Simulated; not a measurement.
# LiCl: energies, forces and stress near the listed structure

Aim: see how energy, forces, stress and gap of LiCl answer to moves of single atoms, further strains and shifts, swapped elements. Nothing is relaxed unless a step says so.

Computed with an electronic-structure code (DFT PBE, scalar-relativistic, plane waves, PAW, unless a step's input says otherwise).

## (1) The starting structure

Symmetry: P6_3mc, No. 186, hexagonal system. Conventional cell: a = 3.925 Å, b = 3.925 Å, c = 6.357 Å, α = 90.00°, β = 90.00°, γ = 120.00°. Li (site symmetry 3m) has 4 Cl at 2.40 Å as nearest neighbours. Cl (site symmetry 3m) is surrounded by 4 Li at 2.40 Å.

Coordinates:

```cif
data_structure
_symmetry_space_group_name_H-M 'P6_3mc'
_symmetry_Int_Tables_number 186
_cell_length_a 3.9249
_cell_length_b 3.9249
_cell_length_c 6.3572
_cell_angle_alpha 90.000
_cell_angle_beta 90.000
_cell_angle_gamma 120.000
_cell_volume 84.81
loop_
_atom_site_label
_atom_site_type_symbol
_atom_site_symmetry_multiplicity
_atom_site_Wyckoff_symbol
_atom_site_fract_x
_atom_site_fract_y
_atom_site_fract_z
_atom_site_occupancy
Li1 Li 2 b 0.66667 0.33333 0.87602 1
Cl1 Cl 2 b 0.66667 0.33333 0.49898 1
```

The structure comes from the Materials Project (structure only).

## (2) A single atom displaced

The change: atom 4 (Cl) moved by 0.15 Å.

input.yaml

```yaml
crystal:
  lattice:
    - [3.9248822083, 0.0, 0.0]
    - [-1.9624411042, 3.3990476993, 0.0]
    - [0.0, 0.0, 6.357161]
  atoms:
    - { symbol: Li, position: [0.66666667, 0.33333333, 0.876017] }
    - { symbol: Li, position: [0.33333333, 0.66666667, 0.376017] }
    - { symbol: Cl, position: [0.66666667, 0.33333333, 0.498984] }
    - { symbol: Cl, position: [0.3553983337, 0.7107966774, 0.998984] }
basis:
  ecutwfc: 420
kpoints:
  mp_grid: { grid: [9, 9, 4] }
hamiltonian:
  xc: pbe
scf:
  occupations: { method: gaussian, width: 0.02 }
output:
  forces: true
  stress: true
  eigenvalues: true
```

Started as:

```sh
dft run input.yaml --threads 1 --pin off --max-ram 1331MiB --backend cpu --events-out ev --progress --plain --runs-dir out
```

Log (excerpt; [...] marks lines left out):

```text
Warning: RAYON_NUM_THREADS=1 ignored (pool sized by the plan → 1); use --threads N
[...]
Pseudopotentials: kind: paw
Pseudopotential: Li, paw, valence charge 3, recommended cutoff 420 eV (normal), Li.paw
Pseudopotential: Cl, paw, valence charge 7, recommended cutoff 420 eV (normal), Cl.paw
Functional definition: PBE
[...]
Crystal: 4 atoms, lattice volume = 84.810 Å³
Basis set: ecut = 420 eV, 1701 PW (Γ), exchange–correlation on 54×54×90 points (8 copies of the dense FFT grid, shifted against one another)
Bands: 14, of which v1, the nominal top of the filled ones, is band 10 counted from 1 (9 counted from 0)
Symmetry: 2 space group operations
Space group: Cm (ITA 8), of the structure as read, at distance tolerance 4.4e-5 Å
k-points: 95 of 324 (time reversal used)
[...]
SCF iter   1: F=—  HF=-2575.742848 eV  |F-HF|=—  |Δ(HF+E_count)|=         —  Δρ=3.82e-4  dr2=8.32e-5  ethr=1.77e-3  ⟨swp⟩=6.1  Hψ=7327  notcnv=0
[...]
SCF iter   6: F=-2575.742695 eV  HF=-2575.742695 eV  |F-HF|=2.12e-8  |Δ(HF+E_count)|=   1.19e-8  Δρ=6.18e-6  dr2=3.35e-8  ethr=5.00e-10  ⟨swp⟩=5.0  Hψ=5981  notcnv=0
[...]
SCF converged after 6 iterations
Free energy (F): -2575.742695 eV
[...]
E sigma→0 (E₀):  -2575.742695 eV
Fermi energy:    2.528407 eV
[...]
--- Forces (eV/Å), atoms counted from 1 ---
  atom   1  Li    -0.00000000     0.34629312    -0.03455552
  atom   2  Li    -0.00000000     0.02032824     0.01129930
  atom   3  Cl    -0.00000000     0.02768803    -0.01513076
  atom   4  Cl     0.00000000    -0.39428519     0.03838689
[...]
--- Stress (GPa, compression-positive) ---
       -0.633503      -0.000000       0.000000
       -0.000000       0.642444      -0.426881
        0.000000      -0.426882      -0.252740
  P = ⅓ Tr σ = -0.0813 GPa (-0.813 kbar)
--- Band table (eV; the first three rows and the last of 95) ---
  k-point 0: bands = ["-43.3747", "-43.3571", "-13.1229", "-12.8417", "-2.4042", "-0.8587", "-0.7003", "-0.5044", "-0.4399", "-0.4223", "5.4792", "7.7009", "9.4810", "9.5509"]
[...]
```

It took 21 s on 1 thread of an x86-64 CPU, shared host; peak memory 0.43 GiB.

## (3) One element swapped, cell strained: Li → K, first probe

What differs from the listed cell: K takes all sites of Li, and lengths are scaled by 1.196 as a first guess of the size; strain xx, yy, zz, yz, xz, xy = -3.9, -3.9, -3.9, +0.0, +0.0, +0.0 %.

input.yaml

```yaml
crystal:
  lattice:
    - [4.5114174587, 0.0, 0.0]
    - [-2.2557087294, 3.9070021264, 0.0]
    - [0.0, 0.0, 7.3071765218]
  atoms:
    - { symbol: K, position: [0.66666667, 0.33333333, 0.876017] }
    - { symbol: K, position: [0.33333333, 0.66666667, 0.376017] }
    - { symbol: Cl, position: [0.66666667, 0.33333333, 0.498984] }
    - { symbol: Cl, position: [0.33333333, 0.66666667, 0.998984] }
basis:
  ecutwfc: 420
kpoints:
  mp_grid: { grid: [6, 6, 4] }
hamiltonian:
  xc: pbe
scf:
  occupations: { method: gaussian, width: 0.1 }
output:
  forces: true
  stress: true
  eigenvalues: true
```

Started as:

```sh
dft run input.yaml --threads 1 --pin off --max-ram 1331MiB --backend cpu --events-out ev --progress --plain --runs-dir out
```

Log (excerpt; [...] marks lines left out):

```text
Warning: RAYON_NUM_THREADS=1 ignored (pool sized by the plan → 1); use --threads N
[...]
Pseudopotentials: kind: paw
Pseudopotential: K, paw, valence charge 9, recommended cutoff 420 eV (normal), K.paw
Pseudopotential: Cl, paw, valence charge 7, recommended cutoff 420 eV (normal), Cl.paw
Functional definition: PBE
[...]
Crystal: 4 atoms, lattice volume = 128.797 Å³
Basis set: ecut = 420 eV, 2539 PW (Γ), exchange–correlation on 64×64×100 points (8 copies of the dense FFT grid, shifted against one another)
Bands: 20, of which v1, the nominal top of the filled ones, is band 16 counted from 1 (15 counted from 0)
Symmetry: 12 space group operations
Space group: P63mc (ITA 186), of the structure as read, at distance tolerance 5.1e-5 Å
k-points: 21 of 144 (time reversal used)
[...]
SCF iter   1: F=—  HF=-5241.295139 eV  |F-HF|=—  |Δ(HF+E_count)|=         —  Δρ=7.31e-4  dr2=1.33e-3  ethr=1.77e-3  ⟨swp⟩=7.1  Hψ=2285  notcnv=0
[...]
SCF iter   6: F=-5241.292083 eV  HF=-5241.292083 eV  |F-HF|=2.83e-9  |Δ(HF+E_count)|=   2.07e-7  Δρ=1.09e-6  dr2=1.52e-9  ethr=1.78e-10  ⟨swp⟩=3.0  Hψ=1783  notcnv=0
[...]
SCF converged after 6 iterations
Free energy (F): -5241.292083 eV
[...]
E sigma→0 (E₀):  -5241.292083 eV
Fermi energy:    3.032311 eV
[...]
--- Forces (eV/Å), atoms counted from 1 ---
  atom   1  K      0.00000000     0.00000000     0.04265929
  atom   2  K     -0.00000000    -0.00000000     0.04265929
  atom   3  Cl     0.00000000     0.00000000    -0.04264383
  atom   4  Cl    -0.00000000    -0.00000000    -0.04264383
[...]
--- Stress (GPa, compression-positive) ---
        7.409810       0.000000       0.000000
        0.000000       7.409810      -0.000000
        0.000000      -0.000000       6.997943
  P = ⅓ Tr σ = 7.2725 GPa (72.725 kbar)
--- Band table (eV; the first three rows and the last of 21) ---
  k-point 0: bands = ["-26.1901", "-26.1745", "-11.9853", "-11.6486", "-9.7741", "-9.7741", "-9.7368", "-9.7368", "-9.7300", "-9.3871", "-0.2021", "0.1222", "0.1222", "0.1443", "0.2306", "0.2306", "5.7167", "8.3291", "9.0367", "9.1920"]
[...]
```

It took 12 s on 1 thread of an x86-64 CPU, shared host; peak memory 0.35 GiB.

## (4) Substitution of an element, cell strained: Li → K

input.yaml, as its differences from that of step 3:

```diff
@@ -17,3 +17,3 @@
 scf:
-  occupations: { method: gaussian, width: 0.1 }
+  occupations: { method: gaussian, width: 0.02 }
 output:
@@ -22 +22,2 @@
   eigenvalues: true
+  populations: true
```

Started as:

```sh
dft run input.yaml --threads 1 --pin off --max-ram 1331MiB --backend cpu --events-out ev --progress --plain --runs-dir out
```

Log (excerpt; [...] marks lines left out):

```text
Warning: RAYON_NUM_THREADS=1 ignored (pool sized by the plan → 1); use --threads N
[...]
Pseudopotentials: kind: paw
Pseudopotential: K, paw, valence charge 9, recommended cutoff 420 eV (normal), K.paw
Pseudopotential: Cl, paw, valence charge 7, recommended cutoff 420 eV (normal), Cl.paw
Functional definition: PBE
[...]
Crystal: 4 atoms, lattice volume = 128.797 Å³
Basis set: ecut = 420 eV, 2539 PW (Γ), exchange–correlation on 64×64×100 points (8 copies of the dense FFT grid, shifted against one another)
Bands: 20, of which v1, the nominal top of the filled ones, is band 16 counted from 1 (15 counted from 0)
Symmetry: 12 space group operations
Space group: P63mc (ITA 186), of the structure as read, at distance tolerance 5.1e-5 Å
k-points: 21 of 144 (time reversal used)
[...]
E sigma→0 (E₀):  -5241.292083 eV
Fermi energy:    3.031329 eV
[...]
--- Forces (eV/Å), atoms counted from 1 ---
  atom   1  K      0.00000000     0.00000000     0.04265890
  atom   2  K     -0.00000000    -0.00000000     0.04265890
  atom   3  Cl     0.00000000     0.00000000    -0.04264386
  atom   4  Cl    -0.00000000    -0.00000000    -0.04264386
[...]
--- Stress (GPa, compression-positive) ---
        7.409810       0.000000       0.000000
        0.000000       7.409810      -0.000000
        0.000000      -0.000000       6.997944
  P = ⅓ Tr σ = 7.2725 GPa (72.725 kbar)
--- Band table (eV; the first three rows and the last of 21) ---
  k-point 0: bands = ["-26.1901", "-26.1745", "-11.9853", "-11.6486", "-9.7741", "-9.7741", "-9.7368", "-9.7368", "-9.7300", "-9.3871", "-0.2021", "0.1222", "0.1222", "0.1443", "0.2306", "0.2306", "5.7167", "8.3291", "9.0367", "9.1920"]
[...]
--- Löwdin populations: 4 sites ---
  site symbol       q [e]
     0      K      8.2118
     1      K      8.2118
     2     Cl      7.7210
     3     Cl      7.7210
  spilling = 0.004201 (of n_electrons = 32.000000)
```

Wall time 13 s (1 thread of an x86-64 CPU, shared host); peak memory 0.34 GiB.

By site:

```csv
atom,Löwdin electrons
K1,8.21
K2,8.21
Cl3,7.72
Cl4,7.72
```

## (5) Changed: xc revpbe, dispersion d3bj, ecutwfc left out

input.yaml, as its differences from that of step 4:

```diff
@@ -10,4 +10,2 @@
     - { symbol: Cl, position: [0.33333333, 0.66666667, 0.998984] }
-basis:
-  ecutwfc: 420
 kpoints:
@@ -15,3 +13,4 @@
 hamiltonian:
-  xc: pbe
+  xc: revpbe
+  dispersion: d3bj
 scf:
@@ -20,4 +19,3 @@
   forces: true
+  eigenvalues: true
   stress: true
-  eigenvalues: true
-  populations: true
```

Started as:

```sh
dft run input.yaml --threads 1 --pin off --max-ram 1331MiB --backend cpu --events-out ev --progress --plain --runs-dir out
```

Log (excerpt; [...] marks lines left out):

```text
Warning: RAYON_NUM_THREADS=1 ignored (pool sized by the plan → 1); use --threads N
[...]
Pseudopotentials: kind: paw
Pseudopotential: K, paw, valence charge 9, recommended cutoff 420 eV (normal), K.paw
Pseudopotential: Cl, paw, valence charge 7, recommended cutoff 420 eV (normal), Cl.paw
Functional definition: revPBE
[...]
Crystal: 4 atoms, lattice volume = 128.797 Å³
Basis set: ecut = 420 eV, 2539 PW (Γ), exchange–correlation on 64×64×100 points (8 copies of the dense FFT grid, shifted against one another)
Bands: 20, of which v1, the nominal top of the filled ones, is band 16 counted from 1 (15 counted from 0)
Symmetry: 12 space group operations
Space group: P63mc (ITA 186), of the structure as read, at distance tolerance 5.1e-5 Å
k-points: 21 of 144 (time reversal used)
[...]
SCF iter   6: F=-5254.057775 eV  HF=-5254.057775 eV  |F-HF|=6.98e-8  |Δ(HF+E_count)|=   3.35e-7  Δρ=6.01e-6  dr2=4.84e-8  ethr=3.13e-10  ⟨swp⟩=6.0  Hψ=2011  notcnv=0
[...]
SCF converged after 6 iterations
Free energy (F): -5254.057775 eV
[...]
E sigma→0 (E₀):  -5254.057775 eV
Fermi energy:    3.304949 eV
[...]
--- Forces (eV/Å), atoms counted from 1 ---
  atom   1  K      0.00000000     0.00000000     0.04156896
  atom   2  K     -0.00000000    -0.00000000     0.04156896
  atom   3  Cl     0.00000000     0.00000000    -0.04157103
  atom   4  Cl    -0.00000000    -0.00000000    -0.04157103
[...]
--- Stress (GPa, compression-positive) ---
        6.795920       0.000000       0.000000
        0.000000       6.795920      -0.000000
        0.000000      -0.000000       6.400223
  P = ⅓ Tr σ = 6.6640 GPa (66.640 kbar)
--- Band table (eV; the first three rows and the last of 21) ---
  k-point 0: bands = ["-26.1545", "-26.1393", "-11.8767", "-11.5377", "-9.6991", "-9.6991", "-9.6629", "-9.6629", "-9.6563", "-9.3089", "-0.0640", "0.2371", "0.2371", "0.2581", "0.3439", "0.3439", "6.1517", "8.7200", "9.4215", "9.4563"]
[...]
```

Wall time 11 s (1 thread of an x86-64 CPU, shared host); peak memory 0.35 GiB.

```csv
run,ending,energy change,pressure (GPa),gap (eV),force (eV/Å),cycles,time
step 4,converged,-,7.3,5.37,0.04,6,13 s
variant,converged,not comparable,6.7,5.69,0.04,6,11 s
```

A change of functional puts the total energy on another scale; the pressure goes from 7.3 to 6.7 GPa and the gap on the mesh goes from 5.37 to 5.69 eV. The dispersion term changed too.

## (6) A change within the space group

What differs from the listed cell: strain xx, yy, zz, yz, xz, xy = -1.0, -1.0, -2.5, +0.0, +0.0, +0.0 %; atoms moved by 0.06 Å root mean square, at most 0.06 Å.

input.yaml

```yaml
crystal:
  lattice:
    - [3.8847306633, 0.0, 0.0]
    - [-1.9423653317, 3.3642754413, 0.0]
    - [0.0, 0.0, 6.196769828]
  atoms:
    - { symbol: Li, position: [0.66666667, 0.33333333, 0.8854551753] }
    - { symbol: Li, position: [0.33333333, 0.66666667, 0.3854551753] }
    - { symbol: Cl, position: [0.66666667, 0.33333333, 0.4895458247] }
    - { symbol: Cl, position: [0.33333333, 0.66666667, 0.9895458247] }
basis:
  ecutwfc: 420
kpoints:
  mp_grid: { grid: [9, 9, 4] }
hamiltonian:
  xc: pbe
scf:
  occupations: { method: gaussian, width: 0.02 }
output:
  forces: true
  stress: true
  eigenvalues: true
```

Started as:

```sh
dft run input.yaml --threads 1 --pin off --max-ram 1331MiB --backend cpu --events-out ev --progress --plain --runs-dir out
```

Log (excerpt; [...] marks lines left out):

```text
Warning: RAYON_NUM_THREADS=1 ignored (pool sized by the plan → 1); use --threads N
[...]
Pseudopotentials: kind: paw
Pseudopotential: Li, paw, valence charge 3, recommended cutoff 420 eV (normal), Li.paw
Pseudopotential: Cl, paw, valence charge 7, recommended cutoff 420 eV (normal), Cl.paw
Functional definition: PBE
[...]
Crystal: 4 atoms, lattice volume = 80.987 Å³
Basis set: ecut = 420 eV, 1581 PW (Γ), exchange–correlation on 54×54×90 points (8 copies of the dense FFT grid, shifted against one another)
Bands: 14, of which v1, the nominal top of the filled ones, is band 10 counted from 1 (9 counted from 0)
Symmetry: 12 space group operations
Space group: P63mc (ITA 186), of the structure as read, at distance tolerance 4.3e-5 Å
k-points: 36 of 324 (time reversal used)
[...]
SCF iter   1: F=—  HF=-2575.749597 eV  |F-HF|=—  |Δ(HF+E_count)|=         —  Δρ=4.48e-4  dr2=1.34e-4  ethr=1.77e-3  ⟨swp⟩=6.2  Hψ=2791  notcnv=0
[...]
SCF iter   6: F=-2575.749363 eV  HF=-2575.749363 eV  |F-HF|=1.50e-8  |Δ(HF+E_count)|=   7.43e-9  Δρ=5.52e-6  dr2=2.55e-8  ethr=5.00e-10  ⟨swp⟩=5.0  Hψ=2264  notcnv=0
[...]
SCF converged after 6 iterations
Free energy (F): -2575.749363 eV
[...]
E sigma→0 (E₀):  -2575.749363 eV
Fermi energy:    2.969582 eV
[...]
--- Forces (eV/Å), atoms counted from 1 ---
  atom   1  Li    -0.00000000    -0.00000000    -0.14208707
  atom   2  Li     0.00000000     0.00000000    -0.14208707
  atom   3  Cl     0.00000000     0.00000000     0.14206876
  atom   4  Cl    -0.00000000    -0.00000000     0.14206876
[...]
--- Stress (GPa, compression-positive) ---
        1.433079      -0.000000      -0.000000
       -0.000000       1.433079       0.000000
        0.000000       0.000000       0.156539
  P = ⅓ Tr σ = 1.0076 GPa (10.076 kbar)
--- Band table (eV; the first three rows and the last of 36) ---
  k-point 0: bands = ["-42.9602", "-42.9586", "-12.9188", "-12.5734", "-2.2317", "-0.5619", "-0.5619", "-0.2275", "-0.2275", "-0.0130", "5.9521", "8.2100", "9.7574", "9.7574"]
[...]
```

Wall time 10 s (1 thread of an x86-64 CPU, shared host); peak memory 0.36 GiB.

## (7) Variant: mp_grid.grid [7, 7, 3], occupations.width 0.01

input.yaml, as its differences from that of step 6:

```diff
@@ -13,3 +13,3 @@
 kpoints:
-  mp_grid: { grid: [9, 9, 4] }
+  mp_grid: { grid: [7, 7, 3] }
 hamiltonian:
@@ -17,6 +17,6 @@
 scf:
-  occupations: { method: gaussian, width: 0.02 }
+  occupations: { method: gaussian, width: 0.01 }
 output:
   forces: true
+  eigenvalues: true
   stress: true
-  eigenvalues: true
```

Started as:

```sh
dft run input.yaml --threads 1 --pin off --max-ram 1331MiB --backend cpu --events-out ev --progress --plain --runs-dir out
```

Log:

```text
Warning: RAYON_NUM_THREADS=1 ignored (pool sized by the plan → 1); use --threads N
Engine: dft, x86_64-unknown-linux-gnu
Pseudopotentials: kind: paw
Pseudopotential: Li, paw, valence charge 3, recommended cutoff 420 eV (normal), Li.paw
Pseudopotential: Cl, paw, valence charge 7, recommended cutoff 420 eV (normal), Cl.paw
Functional definition: PBE
  parameter kappa = 0.804
  parameter beta = 0.06672455060314922
  exchange = pbe_x(kappa = kappa, mu = beta*pi^2/3)
  correlation = pbe_c(beta = beta)
Crystal: 4 atoms, lattice volume = 80.987 Å³
Basis set: ecut = 420 eV, 1581 PW (Γ), exchange–correlation on 54×54×90 points (8 copies of the dense FFT grid, shifted against one another)
Bands: 14, of which v1, the nominal top of the filled ones, is band 10 counted from 1 (9 counted from 0)
Symmetry: 12 space group operations
Space group: P63mc (ITA 186), of the structure as read, at distance tolerance 4.3e-5 Å
k-points: 16 of 147 (time reversal used)
Non-local potential: Li, projectors of the file, l = 0: 3, l = 1: 2, l = 2: 1
Non-local potential: Cl, projectors of the file, l = 0: 2, l = 1: 2, l = 2: 2
PAW form: soft (Blöchl's): semilocal exchange-correlation on the pseudo side does not see the compensation charge
PAW one-centre angular grid: Li, 110 points (default); XC on 64 Gauss nodes
PAW one-centre angular grid: Cl, 110 points (default); XC on 64 Gauss nodes
Initial density: superposition of atomic densities (neutral atoms: chi_scale 0, normalization atom), corrected by the library's trained network
Initial wavefunctions: pseudopotential atomic-orbital guess
Functional: x = pbe(κ = 0.804, μ = 0.2195149727645171), c = pbe(β = 0.06672455060314922)
SCF iter   1: F=—  HF=-2575.749544 eV  |F-HF|=—  |Δ(HF+E_count)|=         —  Δρ=4.40e-4  dr2=1.29e-4  ethr=1.77e-3  ⟨swp⟩=6.3  Hψ=1254  notcnv=0
preconditioner: auto → Resta (q_TF=auto, 2.161 Å⁻¹)  ε∞=2.7  [insulator: Δε(μ)=5.972 eV  Ē_g=12.712 eV  σ=0.010 eV  W_gap=1.00  n_scr=22 (ndim 8)  ℏωp=16.5 eV  f_vac=0.044  D(μ)=0.00/eV (n_scr^D=0)  ε∞_Penn≈2.7]
SCF iter   2: F=—  HF=-2575.749372 eV  |F-HF|=—  |Δ(HF+E_count)|=   1.72e-4  Δρ=2.61e-4  dr2=7.21e-5  ethr=6.45e-7  ⟨swp⟩=3.1  Hψ=699  notcnv=0
SCF iter   3: F=—  HF=-2575.749325 eV  |F-HF|=—  |Δ(HF+E_count)|=   4.70e-5  Δρ=1.32e-4  dr2=1.80e-5  ethr=3.60e-7  ⟨swp⟩=2.0  Hψ=338  notcnv=0
SCF iter   4: F=—  HF=-2575.749337 eV  |F-HF|=—  |Δ(HF+E_count)|=   1.26e-5  Δρ=4.23e-5  dr2=1.38e-6  ethr=9.00e-8  ⟨swp⟩=2.0  Hψ=406  notcnv=0
SCF iter   5: F=—  HF=-2575.749339 eV  |F-HF|=—  |Δ(HF+E_count)|=   1.22e-6  Δρ=1.73e-5  dr2=2.32e-7  ethr=6.89e-9  ⟨swp⟩=2.1  Hψ=294  notcnv=0
SCF iter   6: F=-2575.749339 eV  HF=-2575.749339 eV  |F-HF|=1.04e-8  |Δ(HF+E_count)|=   3.26e-9  Δρ=4.87e-6  dr2=1.93e-8  ethr=5.00e-10  ⟨swp⟩=5.0  Hψ=956  notcnv=0
SCF 1 converged in 6 iterations: F = -2575.749339 eV  dr2 = 1.93e-8
SCF converged after 6 iterations
Free energy (F): -2575.749339 eV
Harris-Foulkes:  -2575.749339 eV  (|F-HF|=1.04e-8)
Internal energy: -2575.749339 eV  (E = F + TS)
E sigma→0 (E₀):  -2575.749339 eV
Fermi energy:    2.969613 eV
--- Per-component energies (eV) ---
  E_band       = -235.120044
  E_kinetic    = 368.052694
  E_local      = -791.393282  (includes V_loc(G=0)·N_el)
  E_nonlocal   = -9.262947
  E_hartree    = 245.322947
  E_xc         = -237.201802
  E_vxc        = -273.581616  (∫ρ·V_xc dr)
  E_paw        = -1361.008776  (= ΣΔE_a)
  E_vpaw       = -19.578983  (= ΣTr[D̂ρ^β])
  E_aug_tail   = 0.000188  (compensation charges beyond the density's cutoff)
  E_ewald      = -790.258360
  E_smearing   = -0.000000  (= −TS)
  E_closure    = 0.000000  (closes the sum)
  Σ components = -2575.749339   (vs F -2575.749339, Δ=0.00e0)
--- Forces (eV/Å), atoms counted from 1 ---
  atom   1  Li    -0.00000000    -0.00000000    -0.14210472
  atom   2  Li     0.00000000     0.00000000    -0.14210472
  atom   3  Cl     0.00000000     0.00000000     0.14208855
  atom   4  Cl    -0.00000000    -0.00000000     0.14208855
  max |Σ_I F_I| component: 3.23e-5 eV/Å
--- Stress (GPa, compression-positive) ---
        1.433219      -0.000000      -0.000000
       -0.000000       1.433219       0.000000
       -0.000000      -0.000000       0.157058
  P = ⅓ Tr σ = 1.0078 GPa (10.078 kbar)
--- Band table (eV; the first three rows and the last of 16) ---
  k-point 0: bands = ["-42.9602", "-42.9586", "-12.9188", "-12.5734", "-2.2316", "-0.5618", "-0.5618", "-0.2275", "-0.2275", "-0.0129", "5.9521", "8.2100", "9.7574", "9.7574"]
  k-point 1: bands = ["-42.9598", "-42.9590", "-12.8378", "-12.6655", "-1.7600", "-0.6774", "-0.4807", "-0.4807", "-0.3136", "-0.3136", "6.7003", "7.8584", "9.8018", "9.8018"]
  k-point 2: bands = ["-42.9600", "-42.9585", "-12.8734", "-12.5565", "-2.1188", "-0.8531", "-0.6822", "-0.5465", "-0.2771", "-0.0785", "6.3995", "8.5977", "9.6426", "10.0443"]
  k-point 15: bands = ["-42.9583", "-42.9582", "-12.5751", "-12.5432", "-1.8555", "-1.7228", "-1.4556", "-1.2803", "-0.6457", "-0.4815", "8.1819", "8.3688", "9.1807", "9.3344"]
```

Wall time 4 s (1 thread of an x86-64 CPU, shared host); peak memory 0.33 GiB.

```csv
run,ending,energy change,pressure (GPa),gap (eV),force (eV/Å),cycles,time
step 6,converged,0,1.0,5.97,0.14,6,10 s
variant,converged,0.0 meV/atom (σ→0),1.0,5.97,0.14,6,4 s
```

Changing the k-point mesh and smearing leaves the energy as it was (0.0 meV/atom). Cost: 4 s against 10 s.

## (8) All points side by side

| step | case | energy (meV/atom) | pressure (GPa) | largest force (eV/Å) | gap on the mesh (eV) |
| --- | --- | --- | --- | --- | --- |
| 2 | a single atom displaced | +0.0 | -0.1 | 0.40 | 5.90 |
| 4 | substitution of an element, cell strained: Li → K | n/a | 7.3 | 0.04 | 5.37 |
| 6 | a change within the space group | -1.7 | 1.0 | 0.14 | 5.97 |

Energies are counted from step 2, with the smearing taken to zero. Other atoms or functionals have another zero of energy (n/a). 

**Reading.** Among the distorted cells of the listed formula and level the largest force, 0.40 eV/Å, acts on Cl4 in step 2. Among the distorted cells of the listed formula and level the gap runs from 5.90 eV to 5.97 eV.

The gaps are Kohn-Sham values of a semilocal functional, not quasiparticle or optical gaps. Such gaps usually fall short of the measured ones.
